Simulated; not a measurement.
# BaTiO3: the cost of one run

Program: an electronic-structure code. Level of theory: DFT PBEsol, scalar-relativistic, plane waves, PAW. These are calculated values, not measurements.

3 further runs of the same task are left out: 3 set aside as unsound or not needed.

**1. Starting point**

The conventional cell has a = 3.863 Å, b = 3.863 Å, c = 4.248 Å, α = 90.00°, β = 90.00°, γ = 90.00°. Ti (site symmetry 4mm) has 5 O at 1.76 to 1.97 Å in its first shell of neighbours. Pb (site symmetry 4mm) is surrounded by 8 O at 2.50 to 2.78 Å. Around O (site symmetry 4mm) lie 1 Ti at 1.76 Å. Around O (site symmetry 2mm) lie 2 Ti at 1.97 Å and 2 Pb at 2.50 Å.

Coordinates:

```
Ti Pb O
1.0
     3.86258    0.00000    0.00000
     0.00000    3.86258    0.00000
     0.00000    0.00000    4.24836
Ti Pb O
1 1 3
Direct
  0.50000 0.50000 0.53215
  0.00000 0.00000 0.99233
  0.50000 0.50000 0.11726
  0.50000 0.00000 0.61973
  0.00000 0.50000 0.61973
```

This cell was relaxed beforehand with the same method: volume 12.68 Å³/atom, gap on the mesh 1.69 eV.

**2. The film's bulk: BaTiO3**

Relaxed beforehand at this level: -2005.4957 eV/atom, gap on the mesh 1.85 eV.

```
CELL_PARAMETERS angstrom
-3.95574 0.00000 0.00000
0.00000 -3.95574 0.00000
0.00000 0.00000 4.04332
ATOMIC_POSITIONS crystal
Ti 0.50000 0.50000 0.53614
Ba 0.00000 0.00000 0.05130
O 0.50000 0.50000 0.08096
O 0.50000 0.00000 0.57030
O 0.00000 0.50000 0.57030
```


**3. The film's bulk on the base's lattice**

The (001) plane of BaTiO3 is fitted to the (001) plane of TiPbO3, a strain of -2.4 % along x and -2.4 % along y; the third vector and the atoms relax.

input.yaml reads:

```yaml
crystal:
  lattice:
    - [3.8625776034, 0.0, 0.0]
    - [0.0, 3.8625776034, 0.0]
    - [0.0, 0.0, 4.1606301116]
  atoms:
    - { symbol: Ti, position: [0.5, 0.5, 0.536135983] }
    - { symbol: Ba, position: [0.0, 0.0, 0.0513042273] }
    - { symbol: O, position: [0.5, 0.5, 0.0809642039] }
    - { symbol: O, position: [0.5, 0.0, 0.5702977929] }
    - { symbol: O, position: [0.0, 0.5, 0.5702977929] }
basis:
  ecutwfc: 420
kpoints:
  mp_grid: { grid: [7, 7, 7] }
hamiltonian:
  xc: pbesol
scf:
  occupations: { method: gaussian, width: 0.02 }
output:
  forces: true
  stress: true
  eigenvalues: true
relax:
  adjacent_minimum: "off"
  f_tol: 0.01
  max_steps: 50
  cell: { fix: [a, b, gamma], stress_tol: 0.1 }
```

Launch:

```sh
$ dft run input.yaml --threads 4 --pin off --max-ram 10240MiB --backend cpu --events-out ev --progress --plain --runs-dir out
```

What time and memory should one allow on 4 threads of Intel Xeon Platinum 8259CL at 2.50GHz (Skylake/Cascade Lake), shared host?

About 21 s, with a peak of 0.53 GiB.
